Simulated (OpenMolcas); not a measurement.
# Cl⁵⁺: CASSCF and CASPT2 terms and fine-structure levels, part 2 of 4

Aim: the low terms and levels of Cl⁵⁺, with their order and spacing, then second-order correlation under several settings.

OpenMolcas 26.06; ANO-RCC-VTZP, DKH2, active space 2 electrons in 4 orbitals (3s 3p), orbitals: per spin and parity. The steps go on from the part before.

## Step 8: CASPT2: IPEA 0.25, imaginary shift 0.1 (closed shells correlated: 2s 2p)

Input file a.inp:

```
>>> COPY JOB001 $Project.JobIph
&CASPT2
Multistate=3 1 2 3
Frozen=1 0
IPEA=0.25
Imaginary=0.1
MaxIter=60
WThr=0.0 0.3 0.05
PrWF=0.5
NoMix
>>> COPY JOB002 $Project.JobIph
&CASPT2
Multistate=7 1 2 3 4 5 6 7
Frozen=1 0
IPEA=0.25
Imaginary=0.1
MaxIter=60
WThr=0.0 0.3 0.05
PrWF=0.5
NoMix
>>> COPY JOB003 $Project.JobIph
&CASPT2
Multistate=3 1 2 3
Frozen=1 0
IPEA=0.25
Imaginary=0.1
MaxIter=60
WThr=0.0 0.3 0.05
PrWF=0.5
NoMix
>>> COPY JOB004 $Project.JobIph
&CASPT2
Multistate=3 1 2 3
Frozen=1 0
IPEA=0.25
Imaginary=0.1
MaxIter=60
WThr=0.0 0.3 0.05
PrWF=0.5
NoMix
```

What it wrote:

```text
Orbital specifications:
      -----------------------

      Symmetry species                           1   2
                                                ag  au
      Frozen orbitals                            1   0
      Inactive orbitals                          1   3
      Active orbitals                            1   3
      Secondary orbitals                        12  13
      Deleted orbitals                           0   0
      Number of basis functions                 15  19
Type of calculation                        MS-CASPT2
      Fock operator                              state-specific
      IPEA shift                                 0.25
      Real shift                                 0.00
      Imaginary shift                            0.10
      The input orbitals will be transformed to quasi-canonical
Reference energy:        -452.7881834322
      E2 (Non-variational):      -0.0266535958
      Shift correction:          -0.0000139800
      E2 (Variational):          -0.0266675758
      Total energy:            -452.8148510080
      Residual norm:              0.0000001778
      Reference weight:           0.99559
      Contributions to the CASPT2 correlation energy
      Active & Virtual Only:         -0.0088082504
      One Inactive Excited:          -0.0055655958
      Two Inactive Excited:          -0.0122797496
Reference energy:        -452.7881834322
      E2 (Non-variational):      -0.0266535958
      Shift correction:          -0.0000139800
      E2 (Variational):          -0.0266675758
      Total energy:            -452.8148510080
      Residual norm:              0.0000001778
      Reference weight:           0.99559
      Contributions to the CASPT2 correlation energy
      Active & Virtual Only:         -0.0088082504
      One Inactive Excited:          -0.0055655958
      Two Inactive Excited:          -0.0122797496
::    CASPT2 Root  1     Total energy:   -452.81485101
::    CASPT2 Root  2     Total energy:   -452.81485101
::    CASPT2 Root  3     Total energy:   -452.81485101
::    MS-CASPT2 Root  1     Total energy:   -452.81485101
::    MS-CASPT2 Root  2     Total energy:   -452.81485101
::    MS-CASPT2 Root  3     Total energy:   -452.81485101
Orbital specifications:
      -----------------------

      Symmetry species                           1   2
                                                ag  au
      Frozen orbitals                            1   0
      Inactive orbitals                          1   3
      Active orbitals                            1   3
      Secondary orbitals                        12  13
      Deleted orbitals                           0   0
      Number of basis functions                 15  19
Type of calculation                        MS-CASPT2
      Fock operator                              state-specific
      IPEA shift                                 0.25
      Real shift                                 0.00
      Imaginary shift                            0.10
      The input orbitals will be transformed to quasi-canonical
Reference energy:        -453.8694960680
      E2 (Non-variational):      -0.0244482212
      Shift correction:          -0.0000036738
      E2 (Variational):          -0.0244518950
      Total energy:            -453.8939479631
      Residual norm:              0.0000000202
      Reference weight:           0.99766
      Contributions to the CASPT2 correlation energy
      Active & Virtual Only:         -0.0049598604
      One Inactive Excited:          -0.0061538520
      Two Inactive Excited:          -0.0133345088
Reference energy:        -452.7080821636
      E2 (Non-variational):      -0.0906059105
      Shift correction:          -0.0008061690
      E2 (Variational):          -0.0914120795
      Total energy:            -452.7994942432
      Residual norm:              0.0000003288
      Reference weight:           0.93247
      Contributions to the CASPT2 correlation energy
      Active & Virtual Only:         -0.0724722518
      One Inactive Excited:          -0.0056461168
      Two Inactive Excited:          -0.0124875419
::    CASPT2 Root  1     Total energy:   -453.89394796
::    CASPT2 Root  2     Total energy:   -452.79949424
::    CASPT2 Root  3     Total energy:   -452.79949317
::    CASPT2 Root  4     Total energy:   -452.79949722
::    CASPT2 Root  5     Total energy:   -452.79949786
::    CASPT2 Root  6     Total energy:   -452.79949357
::    CASPT2 Root  7     Total energy:   -452.61908660
::    MS-CASPT2 Root  1     Total energy:   -453.89418358
::    MS-CASPT2 Root  2     Total energy:   -452.79949970
::    MS-CASPT2 Root  3     Total energy:   -452.79949849
::    MS-CASPT2 Root  4     Total energy:   -452.79949463
::    MS-CASPT2 Root  5     Total energy:   -452.79949247
::    MS-CASPT2 Root  6     Total energy:   -452.79949084
::    MS-CASPT2 Root  7     Total energy:   -452.61885092
Orbital specifications:
      -----------------------

      Symmetry species                           1   2
                                                ag  au
      Frozen orbitals                            1   0
      Inactive orbitals                          1   3
      Active orbitals                            1   3
      Secondary orbitals                        12  13
      Deleted orbitals                           0   0
      Number of basis functions                 15  19
Type of calculation                        MS-CASPT2
      Fock operator                              state-specific
      IPEA shift                                 0.25
      Real shift                                 0.00
      Imaginary shift                            0.10
      The input orbitals will be transformed to quasi-canonical
Reference energy:        -453.4200760322
      E2 (Non-variational):      -0.0247563220
      Shift correction:          -0.0000172538
      E2 (Variational):          -0.0247735758
      Total energy:            -453.4448496080
      Residual norm:              0.0000000819
      Reference weight:           0.99567
      Contributions to the CASPT2 correlation energy
      Active & Virtual Only:         -0.0069921730
      One Inactive Excited:          -0.0050436699
      Two Inactive Excited:          -0.0127204791
Reference energy:        -453.4200760322
      E2 (Non-variational):      -0.0247563220
      Shift correction:          -0.0000172538
      E2 (Variational):          -0.0247735758
      Total energy:            -453.4448496080
      Residual norm:              0.0000000819
      Reference weight:           0.99567
      Contributions to the CASPT2 correlation energy
      Active & Virtual Only:         -0.0069921730
      One Inactive Excited:          -0.0050436699
      Two Inactive Excited:          -0.0127204791
::    CASPT2 Root  1     Total energy:   -453.44484961
::    CASPT2 Root  2     Total energy:   -453.44484961
::    CASPT2 Root  3     Total energy:   -453.44484961
::    MS-CASPT2 Root  1     Total energy:   -453.44484961
::    MS-CASPT2 Root  2     Total energy:   -453.44484961
::    MS-CASPT2 Root  3     Total energy:   -453.44484961
Orbital specifications:
      -----------------------

      Symmetry species                           1   2
                                                ag  au
      Frozen orbitals                            1   0
      Inactive orbitals                          1   3
      Active orbitals                            1   3
      Secondary orbitals                        12  13
      Deleted orbitals                           0   0
      Number of basis functions                 15  19
Type of calculation                        MS-CASPT2
      Fock operator                              state-specific
      IPEA shift                                 0.25
      Real shift                                 0.00
      Imaginary shift                            0.10
      The input orbitals will be transformed to quasi-canonical
Reference energy:        -453.1230566388
      E2 (Non-variational):      -0.0731464311
      Shift correction:          -0.0001211583
      E2 (Variational):          -0.0732675893
      Total energy:            -453.1963242281
      Residual norm:              0.0000000202
      Reference weight:           0.97515
      Contributions to the CASPT2 correlation energy
      Active & Virtual Only:         -0.0525511339
      One Inactive Excited:          -0.0074403178
      Two Inactive Excited:          -0.0131549793
Reference energy:        -453.1230566388
      E2 (Non-variational):      -0.0731464311
      Shift correction:          -0.0001211583
      E2 (Variational):          -0.0732675893
      Total energy:            -453.1963242281
      Residual norm:              0.0000000202
      Reference weight:           0.97515
      Contributions to the CASPT2 correlation energy
      Active & Virtual Only:         -0.0525511339
      One Inactive Excited:          -0.0074403178
      Two Inactive Excited:          -0.0131549793
::    CASPT2 Root  1     Total energy:   -453.19632423
::    CASPT2 Root  2     Total energy:   -453.19632423
::    CASPT2 Root  3     Total energy:   -453.19632423
::    MS-CASPT2 Root  1     Total energy:   -453.19632423
::    MS-CASPT2 Root  2     Total energy:   -453.19632423
::    MS-CASPT2 Root  3     Total energy:   -453.19632423
```

This run took 1.8 s in all on 1 thread, shared host.

SS-CASPT2: lowest energy less the reference's lowest, -0.0245 hartree; reference weights 0.932 to 0.998. These are the single-state energies of the run (the lines without MS-).

Spin-free terms, from the roots grouped by L:

```csv
configuration,term,E (cm-1),spread (cm-1)
3s2,1S,0.0,0
3s 3p,3P*,98570,0
3s 3p,1P*,153110,0
3p2,3P,236830,0
3p2,1D,240200,1
3p2,1S,279800,0
```

Fine-structure levels, from the RASSI matrix with the averaged CASPT2 term energies on its diagonal:

| Configuration | Term | J | E (cm-1) | g | Leading % |
| --- | --- | --- | --- | --- | --- |
| 3s2 | 1S | 0 | 0.0 |  | 100 |
| 3s 3p | 3P* | 0 | 97520 |  | 100 |
| 3s 3p | 3P* | 1 | 98030 | 1.501 | 100 |
| 3s 3p | 3P* | 2 | 99090 | 1.501 | 100 |
| 3s 3p | 1P* | 1 | 153120 | 1.000 | 100 |
| 3p2 | 3P | 0 | 235760 |  | 100 |
| 3p2 | 3P | 1 | 236320 | 1.501 | 100 |
| 3p2 | 3P | 2 | 237180 | 1.474 | 95 |
| 3p2 | 1D | 2 | 240380 | 1.027 | 95 |
| 3p2 | 1S | 0 | 279850 |  | 100 |

## Step 9: CASPT2: IPEA 0, imaginary shift 0.1 (closed shells correlated: 2s 2p)

Edit a.inp of step 8 so:

```diff
@@ -4,3 +4,3 @@
 Frozen=1 0
-IPEA=0.25
+IPEA=0.0
 Imaginary=0.1
@@ -14,3 +14,3 @@
 Frozen=1 0
-IPEA=0.25
+IPEA=0.0
 Imaginary=0.1
@@ -24,3 +24,3 @@
 Frozen=1 0
-IPEA=0.25
+IPEA=0.0
 Imaginary=0.1
@@ -34,3 +34,3 @@
 Frozen=1 0
-IPEA=0.25
+IPEA=0.0
 Imaginary=0.1
```

What it wrote:

```text
Orbital specifications:
      -----------------------

      Symmetry species                           1   2
                                                ag  au
      Frozen orbitals                            1   0
      Inactive orbitals                          1   3
      Active orbitals                            1   3
      Secondary orbitals                        12  13
      Deleted orbitals                           0   0
      Number of basis functions                 15  19
Type of calculation                        MS-CASPT2
      Fock operator                              state-specific
      IPEA shift                                 0.00
      Real shift                                 0.00
      Imaginary shift                            0.10
      The input orbitals will be transformed to quasi-canonical
Reference energy:        -452.7881834322
      E2 (Non-variational):      -0.0276831258
      Shift correction:          -0.0000190582
      E2 (Variational):          -0.0277021839
      Total energy:            -452.8158856161
      Residual norm:              0.0000001974
      Reference weight:           0.99480
      Contributions to the CASPT2 correlation energy
      Active & Virtual Only:         -0.0097337546
      One Inactive Excited:          -0.0056445696
      Two Inactive Excited:          -0.0123048016
Reference energy:        -452.7881834322
      E2 (Non-variational):      -0.0276831258
      Shift correction:          -0.0000190582
      E2 (Variational):          -0.0277021839
      Total energy:            -452.8158856161
      Residual norm:              0.0000001974
      Reference weight:           0.99480
      Contributions to the CASPT2 correlation energy
      Active & Virtual Only:         -0.0097337546
      One Inactive Excited:          -0.0056445696
      Two Inactive Excited:          -0.0123048016
::    CASPT2 Root  1     Total energy:   -452.81588562
::    CASPT2 Root  2     Total energy:   -452.81588562
::    CASPT2 Root  3     Total energy:   -452.81588562
::    MS-CASPT2 Root  1     Total energy:   -452.81588562
::    MS-CASPT2 Root  2     Total energy:   -452.81588562
::    MS-CASPT2 Root  3     Total energy:   -452.81588562
Orbital specifications:
      -----------------------

      Symmetry species                           1   2
                                                ag  au
      Frozen orbitals                            1   0
      Inactive orbitals                          1   3
      Active orbitals                            1   3
      Secondary orbitals                        12  13
      Deleted orbitals                           0   0
      Number of basis functions                 15  19
Type of calculation                        MS-CASPT2
      Fock operator                              state-specific
      IPEA shift                                 0.00
      Real shift                                 0.00
      Imaginary shift                            0.10
      The input orbitals will be transformed to quasi-canonical
Reference energy:        -453.8694960680
      E2 (Non-variational):      -0.0245996012
      Shift correction:          -0.0000038657
      E2 (Variational):          -0.0246034668
      Total energy:            -453.8940995349
      Residual norm:              0.0000000213
      Reference weight:           0.99760
      Contributions to the CASPT2 correlation energy
      Active & Virtual Only:         -0.0050556753
      One Inactive Excited:          -0.0062060409
      Two Inactive Excited:          -0.0133378849
Reference energy:        -452.7080821636
      E2 (Non-variational):      -0.0995036783
      Shift correction:          -0.0012260811
      E2 (Variational):          -0.1007297594
      Total energy:            -452.8088119230
      Residual norm:              0.0000004401
      Reference weight:           0.91419
      Contributions to the CASPT2 correlation energy
      Active & Virtual Only:         -0.0812630575
      One Inactive Excited:          -0.0057259797
      Two Inactive Excited:          -0.0125146411
::    CASPT2 Root  1     Total energy:   -453.89409953
::    CASPT2 Root  2     Total energy:   -452.80881192
::    CASPT2 Root  3     Total energy:   -452.80880876
::    CASPT2 Root  4     Total energy:   -452.80881480
::    CASPT2 Root  5     Total energy:   -452.80881546
::    CASPT2 Root  6     Total energy:   -452.80881109
::    CASPT2 Root  7     Total energy:   -452.62180162
::    MS-CASPT2 Root  1     Total energy:   -453.89434903
::    MS-CASPT2 Root  2     Total energy:   -452.80882178
::    MS-CASPT2 Root  3     Total energy:   -452.80881757
::    MS-CASPT2 Root  4     Total energy:   -452.80881411
::    MS-CASPT2 Root  5     Total energy:   -452.80880771
::    MS-CASPT2 Root  6     Total energy:   -452.80880090
::    MS-CASPT2 Root  7     Total energy:   -452.62155209
Orbital specifications:
      -----------------------

      Symmetry species                           1   2
                                                ag  au
      Frozen orbitals                            1   0
      Inactive orbitals                          1   3
      Active orbitals                            1   3
      Secondary orbitals                        12  13
      Deleted orbitals                           0   0
      Number of basis functions                 15  19
Type of calculation                        MS-CASPT2
      Fock operator                              state-specific
      IPEA shift                                 0.00
      Real shift                                 0.00
      Imaginary shift                            0.10
      The input orbitals will be transformed to quasi-canonical
Reference energy:        -453.4200760322
      E2 (Non-variational):      -0.0252581257
      Shift correction:          -0.0000204427
      E2 (Variational):          -0.0252785684
      Total energy:            -453.4453546006
      Residual norm:              0.0000001043
      Reference weight:           0.99525
      Contributions to the CASPT2 correlation energy
      Active & Virtual Only:         -0.0074040866
      One Inactive Excited:          -0.0051110357
      Two Inactive Excited:          -0.0127430034
Reference energy:        -453.4200760322
      E2 (Non-variational):      -0.0252581257
      Shift correction:          -0.0000204427
      E2 (Variational):          -0.0252785684
      Total energy:            -453.4453546006
      Residual norm:              0.0000001043
      Reference weight:           0.99525
      Contributions to the CASPT2 correlation energy
      Active & Virtual Only:         -0.0074040866
      One Inactive Excited:          -0.0051110357
      Two Inactive Excited:          -0.0127430034
::    CASPT2 Root  1     Total energy:   -453.44535460
::    CASPT2 Root  2     Total energy:   -453.44535460
::    CASPT2 Root  3     Total energy:   -453.44535460
::    MS-CASPT2 Root  1     Total energy:   -453.44535460
::    MS-CASPT2 Root  2     Total energy:   -453.44535460
::    MS-CASPT2 Root  3     Total energy:   -453.44535460
Orbital specifications:
      -----------------------

      Symmetry species                           1   2
                                                ag  au
      Frozen orbitals                            1   0
      Inactive orbitals                          1   3
      Active orbitals                            1   3
      Secondary orbitals                        12  13
      Deleted orbitals                           0   0
      Number of basis functions                 15  19
Type of calculation                        MS-CASPT2
      Fock operator                              state-specific
      IPEA shift                                 0.00
      Real shift                                 0.00
      Imaginary shift                            0.10
      The input orbitals will be transformed to quasi-canonical
Reference energy:        -453.1230566388
      E2 (Non-variational):      -0.0761430210
      Shift correction:          -0.0001419235
      E2 (Variational):          -0.0762849444
      Total energy:            -453.1993415832
      Residual norm:              0.0000000254
      Reference weight:           0.97256
      Contributions to the CASPT2 correlation energy
      Active & Virtual Only:         -0.0554321891
      One Inactive Excited:          -0.0075305619
      Two Inactive Excited:          -0.0131802699
Reference energy:        -453.1230566388
      E2 (Non-variational):      -0.0761430210
      Shift correction:          -0.0001419235
      E2 (Variational):          -0.0762849444
      Total energy:            -453.1993415832
      Residual norm:              0.0000000254
      Reference weight:           0.97256
      Contributions to the CASPT2 correlation energy
      Active & Virtual Only:         -0.0554321891
      One Inactive Excited:          -0.0075305619
      Two Inactive Excited:          -0.0131802699
::    CASPT2 Root  1     Total energy:   -453.19934158
::    CASPT2 Root  2     Total energy:   -453.19934158
::    CASPT2 Root  3     Total energy:   -453.19934158
::    MS-CASPT2 Root  1     Total energy:   -453.19934158
::    MS-CASPT2 Root  2     Total energy:   -453.19934158
::    MS-CASPT2 Root  3     Total energy:   -453.19934158
```

Time for this run: 1.8 s (1 thread, shared host).

SS-CASPT2: lowest energy less the reference's lowest, -0.0246 hartree; reference weights 0.914 to 0.998, a spread that points to intruder states, a small active space or orbitals unfit for some roots. These are the single-state energies of the run (the lines without MS-).

Fine-structure levels, from the RASSI matrix with the averaged CASPT2 term energies on its diagonal:

```json
{"Configuration": "3s2", "Term": "1S", "J": "0", "E (cm-1)": "0.0", "g": "", "Leading %": "100"}
{"Configuration": "3s 3p", "Term": "3P*", "J": "0", "E (cm-1)": "97440", "g": "", "Leading %": "100"}
{"Configuration": "3s 3p", "Term": "3P*", "J": "1", "E (cm-1)": "97960", "g": "1.501", "Leading %": "100"}
{"Configuration": "3s 3p", "Term": "3P*", "J": "2", "E (cm-1)": "99010", "g": "1.501", "Leading %": "100"}
{"Configuration": "3s 3p", "Term": "1P*", "J": "1", "E (cm-1)": "152490", "g": "1.000", "Leading %": "100"}
{"Configuration": "3p2", "Term": "3P", "J": "0", "E (cm-1)": "235570", "g": "", "Leading %": "100"}
{"Configuration": "3p2", "Term": "3P", "J": "1", "E (cm-1)": "236130", "g": "1.501", "Leading %": "100"}
{"Configuration": "3p2", "Term": "3P", "J": "2", "E (cm-1)": "236780", "g": "1.397", "Leading %": "79"}
{"Configuration": "3p2", "Term": "1D", "J": "2", "E (cm-1)": "238560", "g": "1.104", "Leading %": "79"}
{"Configuration": "3p2", "Term": "1S", "J": "0", "E (cm-1)": "279280", "g": "", "Leading %": "100"}
```

(Part 2 of 4 ends here.)
